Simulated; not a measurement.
**LiPt: a two-dimensional strain map**

Aim: for LiPt, map the energy over biaxial and axial strain.

Method: DFT PBEsol, scalar-relativistic, plane waves, PAW.

**1. The structure to begin with**

Symmetry: P-6m2, No. 187, hexagonal system. Conventional cell: a = 2.728 Å, b = 2.728 Å, c = 4.226 Å, α = 90.00°, β = 90.00°, γ = 120.00°. Li (site symmetry -6m2) has 6 Pt at 2.64 Å and 6 Li at 2.73 Å as nearest neighbours. Around Pt (site symmetry -6m2) lie 6 Li at 2.64 Å and 6 Pt at 2.73 Å.

Structure file:

```
Li Pt
1.0
     2.72800    0.00000    0.00000
    -1.36400    2.36252    0.00000
     0.00000    0.00000    4.22600
Li Pt
1 1
Direct
  0.00000 0.00000 0.50000
  0.66667 0.33333 0.00000
```

No relaxation comes first: the listed cell is the starting point.

**2. The reference: the undisturbed cell on the scan's mesh**

Contents of input.yaml:

```yaml
crystal:
  lattice:
    - [2.7280011685, 0.0, 0.0]
    - [-1.3640005842, 2.3625183135, 0.0]
    - [0.0, 0.0, 4.226]
  atoms:
    - { symbol: Li, position: [0.0, 0.0, 0.5] }
    - { symbol: Pt, position: [0.6666666667, 0.3333333333, 0.0] }
basis:
  ecutwfc: 420
kpoints:
  mp_grid: { grid: [21, 21, 12] }
hamiltonian:
  xc: pbesol
scf:
  occupations: { method: gaussian, width: 0.15 }
output:
  forces: true
  stress: true
  eigenvalues: true
```

The run is started by

```bash
> dft run input.yaml --threads 1 --pin off --max-ram 1228MiB --backend cpu --events-out ev --progress --plain --runs-dir out
```

Log, cut to the lines that bear on the results:

```text
Warning: RAYON_NUM_THREADS=1 ignored (pool sized by the plan → 1); use --threads N
[...]
Pseudopotentials: kind: paw
Pseudopotential: Li, paw, valence charge 3, recommended cutoff 420 eV (normal), Li.paw
Pseudopotential: Pt, paw, valence charge 18, recommended cutoff 420 eV (normal), Pt.paw
Functional definition: PBEsol
[...]
Crystal: 2 atoms, lattice volume = 27.236 Å³
Basis set: ecut = 420 eV, 537 PW (Γ), exchange–correlation on 40×40×60 points (8 copies of the dense FFT grid, shifted against one another)
Bands: 15, of which v1, the nominal top of the filled ones, is band 11 counted from 1 (10 counted from 0)
Symmetry: 12 space group operations
Space group: P-6m2 (ITA 187), of the structure as read, at distance tolerance 3.0e-5 Å
k-points: 336 of 5292 (time reversal used)
[...]
SCF iter   1: F=—  HF=-12587.961936 eV  |F-HF|=—  |Δ(HF+E_count)|=         —  Δρ=5.88e-3  dr2=6.30e-3  ethr=1.77e-3  ⟨swp⟩=4.9  Hψ=22981  notcnv=0
[...]
SCF iter   6: F=-12587.960647 eV  HF=-12587.960647 eV  |F-HF|=4.20e-10  |Δ(HF+E_count)|=   4.24e-9  Δρ=1.36e-6  dr2=5.33e-10  ethr=3.22e-11  ⟨swp⟩=3.1  Hψ=17806  notcnv=0
[...]
SCF converged after 6 iterations
Free energy (F): -12587.960647 eV
[...]
E sigma→0 (E₀):  -12587.956135 eV
Entropy (-TS):   -0.009024 eV (-4.512 meV/atom)
Fermi energy:    13.991885 eV
[...]
--- Forces (eV/Å), atoms counted from 1 ---
  atom   1  Li     0.00000000     0.00000000     0.00000000
  atom   2  Pt    -0.00000000    -0.00000000    -0.00000000
[...]
--- Stress (GPa, compression-positive) ---
       -1.381989      -0.000000       0.000000
       -0.000000      -1.381989      -0.000000
        0.000000      -0.000000      -1.266576
  P = ⅓ Tr σ = -1.3435 GPa (-13.435 kbar)
--- Band table (eV; the first three rows and the last of 336) ---
  k-point 0: bands = ["-84.3288", "-38.3689", "-38.3689", "-38.3664", "-31.0174", "5.6543", "9.2514", "10.6830", "10.6830", "13.1002", "13.1002", "14.2127", "21.1527", "29.7967", "30.7740"]
[...]
```

Wall time 8.3 s (1 thread of an x86-64 CPU, shared host); peak memory 0.53 GiB.

Reference values: F = -12587.9606 eV; pressure -1.34 GPa; largest force 0.000 eV/Å; gap on the mesh none (metal).

**3. Next: a two-dimensional strain map**

The cell is strained by p along both x and y and by q along z, with fractional coordinates fixed.

**4. Point p = -0.080, q = -0.080**

input.yaml, as its differences from that of step 2:

```diff
@@ -2,5 +2,5 @@
   lattice:
-    - [2.7280011685, 0.0, 0.0]
-    - [-1.3640005842, 2.3625183135, 0.0]
-    - [0.0, 0.0, 4.226]
+    - [2.509761075, 0.0, 0.0]
+    - [-1.2548805375, 2.1735168484, 0.0]
+    - [0.0, 0.0, 3.88792]
   atoms:
```

The run is started by

```bash
> dft run input.yaml --threads 1 --pin off --max-ram 1228MiB --backend cpu --events-out ev --progress --plain --runs-dir out
```

Log, cut to the lines that bear on the results:

```text
Warning: RAYON_NUM_THREADS=1 ignored (pool sized by the plan → 1); use --threads N
[...]
[... 4 set-up lines as earlier in the session ...]
[...]
Crystal: 2 atoms, lattice volume = 21.209 Å³
Basis set: ecut = 420 eV, 403 PW (Γ), exchange–correlation on 36×36×54 points (8 copies of the dense FFT grid, shifted against one another)
Bands: 15, of which v1, the nominal top of the filled ones, is band 11 counted from 1 (10 counted from 0)
[... 1 set-up line as earlier in the session ...]
Space group: P-6m2 (ITA 187), of the structure as read, at distance tolerance 2.8e-5 Å
k-points: 336 of 5292 (time reversal used)
[...]
SCF iter   1: F=—  HF=-12587.115541 eV  |F-HF|=—  |Δ(HF+E_count)|=         —  Δρ=7.40e-3  dr2=1.04e-2  ethr=1.77e-3  ⟨swp⟩=5.0  Hψ=23772  notcnv=0
[...]
SCF iter   6: F=-12587.112908 eV  HF=-12587.112908 eV  |F-HF|=7.46e-11  |Δ(HF+E_count)|=   1.82e-9  Δρ=1.24e-6  dr2=1.77e-10  ethr=2.72e-11  ⟨swp⟩=2.8  Hψ=16579  notcnv=0
[...]
SCF converged after 6 iterations
Free energy (F): -12587.112908 eV
[...]
E sigma→0 (E₀):  -12587.108254 eV
Entropy (-TS):   -0.009308 eV (-4.654 meV/atom)
Fermi energy:    19.485231 eV
[...]
--- Forces (eV/Å), atoms counted from 1 ---
  atom   1  Li     0.00000000     0.00000000     0.00000000
  atom   2  Pt     0.00000000    -0.00000000     0.00000000
[...]
--- Stress (GPa, compression-positive) ---
       72.889144      -0.000000       0.000000
        0.000000      72.889144       0.000000
        0.000000       0.000000      33.531305
  P = ⅓ Tr σ = 59.7699 GPa (597.699 kbar)
--- Band table (eV; the first three rows and the last of 336) ---
  k-point 0: bands = ["-79.7498", "-33.8217", "-33.5808", "-33.5808", "-25.7703", "8.9782", "13.0779", "14.7599", "14.7599", "18.4165", "18.4165", "19.0117", "28.4502", "35.1948", "38.4680"]
[...]
```

Wall time 6.4 s (1 thread of an x86-64 CPU, shared host); peak memory 0.5 GiB.

**5. At p = -0.080, q = 0.000**

input.yaml, as its differences from that of step 4:

```diff
@@ -4,3 +4,3 @@
     - [-1.2548805375, 2.1735168484, 0.0]
-    - [0.0, 0.0, 3.88792]
+    - [0.0, 0.0, 4.226]
   atoms:
```

The run is started by

```bash
> dft run input.yaml --threads 1 --pin off --max-ram 1228MiB --backend cpu --events-out ev --progress --plain --runs-dir out
```

Log, cut to the lines that bear on the results:

```text
[...]
SCF converged after 6 iterations
Free energy (F): -12587.344218 eV
[...]
E sigma→0 (E₀):  -12587.339604 eV
Entropy (-TS):   -0.009228 eV (-4.614 meV/atom)
Fermi energy:    17.773648 eV
[...]
--- Forces (eV/Å), atoms counted from 1 ---
  atom   1  Li    -0.00000000     0.00000000     0.00000000
  atom   2  Pt    -0.00000000     0.00000000     0.00000000
[...]
--- Stress (GPa, compression-positive) ---
       60.158659       0.000000       0.000000
        0.000000      60.158659       0.000000
        0.000000       0.000000       8.252279
  P = ⅓ Tr σ = 42.8565 GPa (428.565 kbar)
--- Band table (eV; the first three rows and the last of 336) ---
  k-point 0: bands = ["-81.3917", "-35.4000", "-35.2274", "-35.2274", "-27.7410", "7.4453", "11.5452", "13.1814", "13.1814", "16.5034", "16.8816", "16.8816", "24.5200", "33.5989", "37.0672"]
[...]
```

Run time: 7.8 s. Hardware: 1 thread of an x86-64 CPU, shared host; peak memory 0.51 GiB.

**6. At p = -0.080, q = 0.080**

input.yaml, as its differences from that of step 5:

```diff
@@ -4,3 +4,3 @@
     - [-1.2548805375, 2.1735168484, 0.0]
-    - [0.0, 0.0, 4.226]
+    - [0.0, 0.0, 4.56408]
   atoms:
```

The run is started by

```bash
> dft run input.yaml --threads 1 --pin off --max-ram 1228MiB --backend cpu --events-out ev --progress --plain --runs-dir out
```

Log, cut to the lines that bear on the results:

```text
[...]
SCF converged after 6 iterations
Free energy (F): -12587.334576 eV
[...]
E sigma→0 (E₀):  -12587.331608 eV
Entropy (-TS):   -0.005936 eV (-2.968 meV/atom)
Fermi energy:    16.258736 eV
[...]
--- Forces (eV/Å), atoms counted from 1 ---
  atom   1  Li    -0.00000000    -0.00000000     0.00000000
  atom   2  Pt     0.00000000    -0.00000000     0.00000000
[...]
--- Stress (GPa, compression-positive) ---
       52.027269       0.000000       0.000000
        0.000000      52.027269       0.000000
        0.000000       0.000000      -8.805816
  P = ⅓ Tr σ = 31.7496 GPa (317.496 kbar)
--- Band table (eV; the first three rows and the last of 336) ---
  k-point 0: bands = ["-82.7628", "-36.7197", "-36.6063", "-36.6063", "-29.5522", "6.1678", "10.2468", "11.8404", "11.8404", "14.5195", "15.5953", "15.5953", "21.2211", "32.3043", "33.1050"]
[...]
```

Wall time 6.8 s (1 thread of an x86-64 CPU, shared host); peak memory 0.52 GiB.

**7. At p = 0.000, q = -0.080**

input.yaml, as its differences from that of step 6:

```diff
@@ -2,5 +2,5 @@
   lattice:
-    - [2.509761075, 0.0, 0.0]
-    - [-1.2548805375, 2.1735168484, 0.0]
-    - [0.0, 0.0, 4.56408]
+    - [2.7280011685, 0.0, 0.0]
+    - [-1.3640005842, 2.3625183135, 0.0]
+    - [0.0, 0.0, 3.88792]
   atoms:
```

The run is started by

```bash
> dft run input.yaml --threads 1 --pin off --max-ram 1228MiB --backend cpu --events-out ev --progress --plain --runs-dir out
```

Log, cut to the lines that bear on the results:

```text
Warning: RAYON_NUM_THREADS=1 ignored (pool sized by the plan → 1); use --threads N
[...]
[... 4 set-up lines as earlier in the session ...]
[...]
Crystal: 2 atoms, lattice volume = 25.057 Å³
Basis set: ecut = 420 eV, 487 PW (Γ), exchange–correlation on 40×40×54 points (8 copies of the dense FFT grid, shifted against one another)
Bands: 15, of which v1, the nominal top of the filled ones, is band 11 counted from 1 (10 counted from 0)
[... 1 set-up line as earlier in the session ...]
Space group: P-6m2 (ITA 187), of the structure as read, at distance tolerance 2.9e-5 Å
k-points: 336 of 5292 (time reversal used)
[...]
SCF iter   1: F=—  HF=-12587.877814 eV  |F-HF|=—  |Δ(HF+E_count)|=         —  Δρ=5.81e-3  dr2=4.52e-3  ethr=1.77e-3  ⟨swp⟩=4.9  Hψ=23145  notcnv=0
[...]
SCF iter   6: F=-12587.876678 eV  HF=-12587.876678 eV  |F-HF|=3.42e-10  |Δ(HF+E_count)|=   2.26e-9  Δρ=1.30e-6  dr2=4.31e-10  ethr=2.89e-11  ⟨swp⟩=2.5  Hψ=16440  notcnv=0
[...]
SCF converged after 6 iterations
Free energy (F): -12587.876678 eV
[...]
E sigma→0 (E₀):  -12587.873561 eV
Entropy (-TS):   -0.006234 eV (-3.117 meV/atom)
Fermi energy:    15.378391 eV
[...]
--- Forces (eV/Å), atoms counted from 1 ---
  atom   1  Li    -0.00000000     0.00000000     0.00000000
  atom   2  Pt     0.00000000    -0.00000000     0.00000000
[...]
--- Stress (GPa, compression-positive) ---
        3.395636       0.000000       0.000000
       -0.000000       3.395636       0.000000
        0.000000       0.000000      14.597062
  P = ⅓ Tr σ = 7.1294 GPa (71.294 kbar)
--- Band table (eV; the first three rows and the last of 336) ---
  k-point 0: bands = ["-82.9689", "-37.0353", "-37.0161", "-37.0161", "-29.2489", "6.8765", "10.5103", "11.9563", "11.9563", "14.3857", "14.3857", "16.5188", "24.6809", "31.1260", "31.9956"]
[...]
```

Run time: 7.4 s. Hardware: 1 thread of an x86-64 CPU, shared host; peak memory 0.52 GiB.

**8. Point p = 0.000, q = 0.080**

input.yaml, as its differences from that of step 7:

```diff
@@ -4,3 +4,3 @@
     - [-1.3640005842, 2.3625183135, 0.0]
-    - [0.0, 0.0, 3.88792]
+    - [0.0, 0.0, 4.56408]
   atoms:
```

The run is started by

```bash
> dft run input.yaml --threads 1 --pin off --max-ram 1228MiB --backend cpu --events-out ev --progress --plain --runs-dir out
```

Log, cut to the lines that bear on the results:

```text
Warning: RAYON_NUM_THREADS=1 ignored (pool sized by the plan → 1); use --threads N
[...]
[... 4 set-up lines as earlier in the session ...]
[...]
Crystal: 2 atoms, lattice volume = 29.415 Å³
Basis set: ecut = 420 eV, 573 PW (Γ), exchange–correlation on 40×40×64 points (8 copies of the dense FFT grid, shifted against one another)
Bands: 15, of which v1, the nominal top of the filled ones, is band 11 counted from 1 (10 counted from 0)
[... 1 set-up line as earlier in the session ...]
Space group: P-6m2 (ITA 187), of the structure as read, at distance tolerance 3.1e-5 Å
k-points: 336 of 5292 (time reversal used)
[...]
SCF iter   1: F=—  HF=-12587.865900 eV  |F-HF|=—  |Δ(HF+E_count)|=         —  Δρ=6.11e-3  dr2=8.71e-3  ethr=1.77e-3  ⟨swp⟩=4.8  Hψ=22917  notcnv=0
[...]
SCF iter   6: F=-12587.864333 eV  HF=-12587.864333 eV  |F-HF|=5.49e-10  |Δ(HF+E_count)|=   7.32e-9  Δρ=1.56e-6  dr2=7.30e-10  ethr=6.50e-11  ⟨swp⟩=3.2  Hψ=18360  notcnv=0
[...]
SCF converged after 6 iterations
Free energy (F): -12587.864333 eV
[...]
E sigma→0 (E₀):  -12587.858806 eV
Entropy (-TS):   -0.011054 eV (-5.527 meV/atom)
Fermi energy:    12.800027 eV
[...]
--- Forces (eV/Å), atoms counted from 1 ---
  atom   1  Li     0.00000000     0.00000000     0.00000000
  atom   2  Pt    -0.00000000    -0.00000000     0.00000000
[...]
--- Stress (GPa, compression-positive) ---
       -3.704794       0.000000       0.000000
        0.000000      -3.704794       0.000000
        0.000000       0.000000     -12.188414
  P = ⅓ Tr σ = -6.5327 GPa (-65.327 kbar)
--- Band table (eV; the first three rows and the last of 336) ---
  k-point 0: bands = ["-85.4767", "-39.5188", "-39.5188", "-39.4786", "-32.6256", "4.6335", "8.1733", "9.5825", "9.5825", "12.0267", "12.0267", "12.3968", "18.1845", "28.7349", "29.6661"]
[...]
```

Wall time 8.3 s (1 thread of an x86-64 CPU, shared host); peak memory 0.54 GiB.

**9. At p = 0.080, q = -0.080**

input.yaml, as its differences from that of step 8:

```diff
@@ -2,5 +2,5 @@
   lattice:
-    - [2.7280011685, 0.0, 0.0]
-    - [-1.3640005842, 2.3625183135, 0.0]
-    - [0.0, 0.0, 4.56408]
+    - [2.946241262, 0.0, 0.0]
+    - [-1.473120631, 2.5515197786, 0.0]
+    - [0.0, 0.0, 3.88792]
   atoms:
```

The run is started by

```bash
> dft run input.yaml --threads 1 --pin off --max-ram 1228MiB --backend cpu --events-out ev --progress --plain --runs-dir out
```

Log, cut to the lines that bear on the results:

```text
[...]
SCF converged after 6 iterations
Free energy (F): -12587.611426 eV
[...]
E sigma→0 (E₀):  -12587.608480 eV
Entropy (-TS):   -0.005892 eV (-2.946 meV/atom)
Fermi energy:    12.203651 eV
[...]
--- Forces (eV/Å), atoms counted from 1 ---
  atom   1  Li    -0.00000000     0.00000000     0.00000000
  atom   2  Pt     0.00000000    -0.00000000     0.00000000
[...]
--- Stress (GPa, compression-positive) ---
      -18.768168       0.000000       0.000000
       -0.000000     -18.768168       0.000000
        0.000000       0.000000       3.742883
  P = ⅓ Tr σ = -11.2645 GPa (-112.645 kbar)
--- Band table (eV; the first three rows and the last of 336) ---
  k-point 0: bands = ["-85.4863", "-39.6356", "-39.6356", "-39.5474", "-32.0816", "5.1846", "8.4924", "9.6451", "9.6451", "11.3421", "11.3421", "14.6399", "21.7125", "26.8723", "26.8723"]
[...]
```

Wall time 9.1 s (1 thread of an x86-64 CPU, shared host); peak memory 0.54 GiB.

**10. p = 0.080, q = 0.000**

input.yaml, as its differences from that of step 9:

```diff
@@ -4,3 +4,3 @@
     - [-1.473120631, 2.5515197786, 0.0]
-    - [0.0, 0.0, 3.88792]
+    - [0.0, 0.0, 4.226]
   atoms:
```

The run is started by

```bash
> dft run input.yaml --threads 1 --pin off --max-ram 1228MiB --backend cpu --events-out ev --progress --plain --runs-dir out
```

Log, cut to the lines that bear on the results:

```text
[...]
SCF converged after 6 iterations
Free energy (F): -12587.589608 eV
[...]
E sigma→0 (E₀):  -12587.586031 eV
Entropy (-TS):   -0.007154 eV (-3.577 meV/atom)
Fermi energy:    11.050250 eV
[...]
--- Forces (eV/Å), atoms counted from 1 ---
  atom   1  Li    -0.00000000     0.00000000     0.00000000
  atom   2  Pt     0.00000000    -0.00000000     0.00000000
[...]
--- Stress (GPa, compression-positive) ---
      -20.398265      -0.000000       0.000000
       -0.000000     -20.398265       0.000000
        0.000000       0.000000      -6.026288
  P = ⅓ Tr σ = -15.6076 GPa (-156.076 kbar)
--- Band table (eV; the first three rows and the last of 336) ---
  k-point 0: bands = ["-86.6367", "-40.7737", "-40.7737", "-40.6889", "-33.6702", "4.1916", "7.4391", "8.5921", "8.5921", "10.2370", "10.2370", "12.4847", "18.5203", "25.8234", "25.8234"]
[...]
```

It took 12 s on 1 thread of an x86-64 CPU, shared host; peak memory 0.55 GiB.

**11. At p = 0.080, q = 0.080**

input.yaml, as its differences from that of step 10:

```diff
@@ -4,3 +4,3 @@
     - [-1.473120631, 2.5515197786, 0.0]
-    - [0.0, 0.0, 4.226]
+    - [0.0, 0.0, 4.56408]
   atoms:
```

The run is started by

```bash
> dft run input.yaml --threads 1 --pin off --max-ram 1228MiB --backend cpu --events-out ev --progress --plain --runs-dir out
```

Log, cut to the lines that bear on the results:

```text
[...]
SCF converged after 6 iterations
Free energy (F): -12587.434971 eV
[...]
E sigma→0 (E₀):  -12587.430160 eV
Entropy (-TS):   -0.009621 eV (-4.810 meV/atom)
Fermi energy:    10.075670 eV
[...]
--- Forces (eV/Å), atoms counted from 1 ---
  atom   1  Li    -0.00000000     0.00000000     0.00000000
  atom   2  Pt     0.00000000    -0.00000000    -0.00000000
[...]
--- Stress (GPa, compression-positive) ---
      -20.383701       0.000000      -0.000000
        0.000000     -20.383701       0.000000
       -0.000000       0.000000     -13.062119
  P = ⅓ Tr σ = -17.9432 GPa (-179.432 kbar)
--- Band table (eV; the first three rows and the last of 336) ---
  k-point 0: bands = ["-87.5943", "-41.7255", "-41.7255", "-41.6335", "-35.1145", "3.3729", "6.5345", "7.6954", "7.6954", "9.3312", "9.3312", "10.7911", "15.8197", "24.8716", "24.8716"]
[...]
```

It took 10 s on 1 thread of an x86-64 CPU, shared host; peak memory 0.56 GiB.

**12. p = -0.080, q = -0.040**

input.yaml, as its differences from that of step 11:

```diff
@@ -2,5 +2,5 @@
   lattice:
-    - [2.946241262, 0.0, 0.0]
-    - [-1.473120631, 2.5515197786, 0.0]
-    - [0.0, 0.0, 4.56408]
+    - [2.509761075, 0.0, 0.0]
+    - [-1.2548805375, 2.1735168484, 0.0]
+    - [0.0, 0.0, 4.05696]
   atoms:
```

The run is started by

```bash
> dft run input.yaml --threads 1 --pin off --max-ram 1228MiB --backend cpu --events-out ev --progress --plain --runs-dir out
```

Log, cut to the lines that bear on the results:

```text
Warning: RAYON_NUM_THREADS=1 ignored (pool sized by the plan → 1); use --threads N
[...]
[... 4 set-up lines as earlier in the session ...]
[...]
Crystal: 2 atoms, lattice volume = 22.131 Å³
Basis set: ecut = 420 eV, 415 PW (Γ), exchange–correlation on 36×36×60 points (8 copies of the dense FFT grid, shifted against one another)
Bands: 15, of which v1, the nominal top of the filled ones, is band 11 counted from 1 (10 counted from 0)
[... 2 set-up lines as earlier in the session ...]
k-points: 336 of 5292 (time reversal used)
[...]
SCF iter   1: F=—  HF=-12587.268577 eV  |F-HF|=—  |Δ(HF+E_count)|=         —  Δρ=8.49e-3  dr2=1.70e-2  ethr=1.77e-3  ⟨swp⟩=5.0  Hψ=23562  notcnv=0
[...]
SCF iter   6: F=-12587.264891 eV  HF=-12587.264891 eV  |F-HF|=1.82e-10  |Δ(HF+E_count)|=   3.89e-9  Δρ=1.78e-6  dr2=4.25e-10  ethr=5.88e-11  ⟨swp⟩=3.2  Hψ=17788  notcnv=0
[...]
SCF converged after 6 iterations
Free energy (F): -12587.264891 eV
[...]
E sigma→0 (E₀):  -12587.260193 eV
Entropy (-TS):   -0.009396 eV (-4.698 meV/atom)
Fermi energy:    18.598240 eV
[...]
--- Forces (eV/Å), atoms counted from 1 ---
  atom   1  Li    -0.00000000    -0.00000000     0.00000000
  atom   2  Pt     0.00000000    -0.00000000     0.00000000
[...]
--- Stress (GPa, compression-positive) ---
       65.795711      -0.000000       0.000000
        0.000000      65.795711       0.000000
        0.000000       0.000000      19.698415
  P = ⅓ Tr σ = 50.4299 GPa (504.299 kbar)
--- Band table (eV; the first three rows and the last of 336) ---
  k-point 0: bands = ["-80.6077", "-34.6472", "-34.4401", "-34.4401", "-26.7778", "8.1768", "12.2800", "13.9398", "13.9398", "17.6142", "17.6142", "17.6821", "26.3986", "34.3512", "37.7486"]
[...]
```

It took 7.7 s on 1 thread of an x86-64 CPU, shared host; peak memory 0.51 GiB.

**13. The scan collected**

Energy above the undisturbed cell in meV/atom; points alike by symmetry are filled in, and a dash was not computed:

| p \ q | -0.080 | -0.040 | 0.000 | 0.040 | 0.080 |
| --- | --- | --- | --- | --- | --- |
| -0.080 | 423.9 | 347.9 | 308.2 | – | 313.0 |
| -0.040 | – | – | – | – | – |
| 0.000 | 42.0 | – | 0.0 | – | 48.2 |
| 0.040 | – | – | – | – | – |
| 0.080 | 174.6 | – | 185.5 | – | 262.8 |

Pressure in GPa:

```csv
p \ q,-0.080,-0.040,0.000,0.040,0.080
-0.080,59.8,50.4,42.9,–,31.7
-0.040,–,–,–,–,–
0.000,7.1,–,-1.3,–,-6.5
0.040,–,–,–,–,–
0.080,-11.3,–,-15.6,–,-17.9
```

**14. Results**

| quantity | value |
| --- | --- |
| highest point | 423.9 meV/atom at (p, q) = (-0.080, -0.080) |
| lowest point away from the origin | 42.0 meV/atom at (0.000, -0.080) |

What this shows: The undisturbed cell is the lowest computed point. At |p| = |q| = 0.080, points where p and q have the same sign cost 343.4 meV/atom on average, those of opposite sign 243.8: stretching in the plane is cheaper with a contraction along z. Spin-orbit coupling is left out for Pt.
